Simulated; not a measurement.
**C2H4AlFO: inputs that go wrong**

3 inputs were typed for C2H4AlFO. Each is run as it stands; the log then has to tell whether the result can be used.

Computed with an electronic-structure code, Gaussian basis. Level: the settings change from run to run.

## (1) The geometry

The structure was relaxed beforehand with PBE0-D4 in a triple-zeta def2 set.

SMILES `[OH][Al]1[CH2][CH]1F`, 9 atoms, charge 0, spin multiplicity 1.

Atoms are counted from 1 here; the program's logs count them from 0.

Bond lengths: O1–Al2 1.682 Å, O1–H6 0.956 Å, Al2–C3 1.905 Å, Al2–C4 1.908 Å, C3–C4 1.564 Å, C3–H7 1.100 Å, C3–H8 1.088 Å, C4–F5 1.379 Å, C4–H9 1.095 Å. Angles: Al2–O1–H6 125.5°, O1–Al2–C3 153.9°, O1–Al2–C4 157.2°, C3–Al2–C4 48.4°, Al2–C3–C4 65.9°, Al2–C3–H7 102.3°, Al2–C3–H8 142.6°, C4–C3–H7 109.2°, C4–C3–H8 118.8°, H7–C3–H8 109.5°, Al2–C4–C3 65.7°, Al2–C4–F5 134.9°, Al2–C4–H9 113.1°, C3–C4–F5 116.1°, C3–C4–H9 109.8°, F5–C4–H9 108.1°.

## (2) Attempt 1

in.yaml

```yaml
crystal:
  periodic: [false, false, false]
  atoms:
    - {symbol: O, position_ang: [-1.184988, 1.914937, -1.319154]}
    - {symbol: Al, position_ang: [-0.407656, 0.744216, -0.394774]}
    - {symbol: C, position_ang: [0.760035, -0.739839, -0.143581]}
    - {symbol: C, position_ang: [-0.061470, -0.351263, 1.129147]}
    - {symbol: F, position_ang: [-0.727673, -1.381371, 1.758913]}
    - {symbol: H, position_ang: [-0.930177, 2.186397, -2.199431]}
    - {symbol: H, position_ang: [0.235492, -1.543535, -0.680807]}
    - {symbol: H, position_ang: [1.809270, -1.004178, -0.029467]}
    - {symbol: H, position_ang: [0.595669, 0.128435, 1.862156]}
basis:
  gaussian: {orbitals: def2-mTZVP, final_grid: {core_spheres: 8, valence_spheres: 7, degree: 23}, point_charges: [{charge: 2.00, position_ang: [6.573, 0.936, -0.733]}]}
hamiltonian: {xc: {name: HF}}
correlation: {method: ccsd}
scf: {lower_state_search: light}
outputs: {forces: true}
```

Started as:

```
$ dft run in.yaml --threads 2 --pin off --events-out ev --progress --plain --max-ram 4352MiB
```

The log of the run:

```text
Error: YAML parse error: error: line 18 column 1: unknown field `outputs`, expected one of crystal, accuracy, basis, kpoints, hamiltonian, magnetization, projection, total_charge, correlation, batch, efield, external_charges, scf, relax, neb, saddle, md, ramp, phonons, dielectric, real_time, elastic, magnetic_configurations, gw, evaluate, workflow, output, checkpoint, execution
  --> <input>:18:1
   |
16 | correlation: {method: ccsd}
17 | scf: {lower_state_search: light}
18 | outputs: {forces: true}
   | ^ unknown field `outputs`, expected one of crystal, accuracy, basis, kpoints, hamiltonian, magnetization, projection, total_charge, correlation, batch, efield, external_charges, scf, relax, neb, saddle, md, ramp, phonons, dielectric, real_time, elastic, magnetic_configurations, gw, evaluate, workflow, output, checkpoint, execution
```

Run time: 0.05 s. Hardware: 2 threads of Arm Neoverse N1, shared host.

Diagnosis: Refused before any calculation. The input holds a key that doesn't belong there. 

## (3) Attempt 2

in.yaml

```yaml
crystal:
  periodic: [false, false, false]
  atoms:
    - {symbol: O, position_ang: [-1.184988, 1.914937, -1.319154]}
    - {symbol: Al, position_ang: [-0.407656, 0.744216, -0.394774]}
    - {symbol: C, position_ang: [0.760035, -0.739839, -0.143581]}
    - {symbol: C, position_ang: [-0.061470, -0.351263, 1.129147]}
    - {symbol: F, position_ang: [-0.727673, -1.381371, 1.758913]}
    - {symbol: H, position_ang: [-0.930177, 2.186397, -2.199431]}
    - {symbol: H, position_ang: [0.235492, -1.543535, -0.680807]}
    - {symbol: H, position_ang: [1.809270, -1.004178, -0.029467]}
    - {symbol: H, position_ang: [0.595669, 0.128435, 1.862156]}
basis:
  gaussian: {orbitals: cc-pVTZ-DK}
hamiltonian: {xc: {name: HF}}
correlation: {method: mp2, frozen_orbitals: {O: 0}}
accuracy: high
```

The command is unchanged.

The log of the run:

```text
Functional definition: HF
  name "HF"
  cite "Fock, Z. Phys. 61, 126 (1930) doi:10.1007/BF01340294"
  parent pbe
  exchange = exact_x
  correlation = 0
Error: "frozen_orbitals" has no count for Al
```

It took 0.1 s on 2 threads of Arm Neoverse N1, shared host.

Diagnosis: The program refused the input. Frozen orbitals are typed for one element alone, and the program wants a count for each. Cure: leave frozen_orbitals out, or give every element a count that its core really has.

## (4) Attempt 3

in.yaml

```yaml
crystal:
  periodic: [false, false, false]
  atoms:
    - {symbol: O, position_ang: [-1.184988, 1.914937, -1.319154]}
    - {symbol: Al, position_ang: [-0.407656, 0.744216, -0.394774]}
    - {symbol: C, position_ang: [0.760035, -0.739839, -0.143581]}
    - {symbol: C, position_ang: [-0.061470, -0.351263, 1.129147]}
    - {symbol: F, position_ang: [-0.727673, -1.381371, 1.758913]}
    - {symbol: H, position_ang: [-0.930177, 2.186397, -2.199431]}
    - {symbol: H, position_ang: [0.235492, -1.543535, -0.680807]}
    - {symbol: H, position_ang: [1.809270, -1.004178, -0.029467]}
    - {symbol: H, position_ang: [0.595669, 0.128435, 1.862156]}
basis:
  gaussian: {orbitals: cc-pVTZ-DK, final_grid: {core_spheres: 1, valence_spheres: 1, degree: 5}}
hamiltonian: {xc: {name: PBE}}
accuracy: high
```

Same command.

The log of the run:

```text
Functional definition: PBE
  name "PBE"
  cite "Perdew, Burke & Ernzerhof, Phys. Rev. Lett. 77, 3865 (1996) doi:10.1103/PhysRevLett.77.3865"
  parent pbe
  parameter kappa = 0.804
  parameter beta = 0.06672455060314922
  exchange = pbe_x(kappa = kappa, mu = beta*pi^2/3)
  correlation = pbe_c(beta = beta)
3697 factors; integrals over basis functions are off by at most 1.7e-8 eV
mean field evaluation 1: about -13488.7234 eV, gradient 9.6e1 eV
mean field evaluation 2: about -13420.4751 eV, gradient 1.8e2 eV
mean field evaluation 4: about -13507.0180 eV, gradient 1.8e1 eV
mean field evaluation 8: about -13507.7235 eV, gradient 8.2e-1 eV
mean field evaluation 16: about -13482.1921 eV, gradient 4.4e-1 eV
mean field evaluation 32: about -13482.1938 eV, gradient 1.0e-5 eV
mean field -13482.19375234 eV, -495.4614818394 hartree, gradient 6.0e-8 eV, S^2 0.000000; 0 other end points of the search recorded, 0 dependent functions left out
reference -13482.19376479 eV, -495.4614822969 hartree; 23, 23 occupied and 187, 187 virtual orbitals, 3697 factors
Total energy: -13482.19376479 eV, -495.4614822969 hartree
Relativity: scalar
```

Run time: 25 s. Hardware: 2 threads of Arm Neoverse N1, shared host; peak memory 0.97 GiB.

**Diagnosis.** It ended without an error, which proves nothing about the input. The integration grid is far too coarse. Its energy carries the error of the grid. To mend it, drop final_grid and take the default grid.

## (5) Summary

```
attempt            level      ended                                                                                    cause    time
      1  CCSD/def2-mTZVP    refused                                          the input holds a key that doesn't belong there  0.05 s
      2   MP2/cc-pVTZ-DK    refused  frozen orbitals are typed for one element alone, and the program wants a count for each   0.1 s
      3   PBE/cc-pVTZ-DK  converged                                                   the integration grid is far too coarse    25 s
```

2 refused, 1 converged. A refusal costs next to no computing time. The dangerous case is the input that converges on a wrong geometry, charge, spin, basis or grid: often only a look at the input shows it.
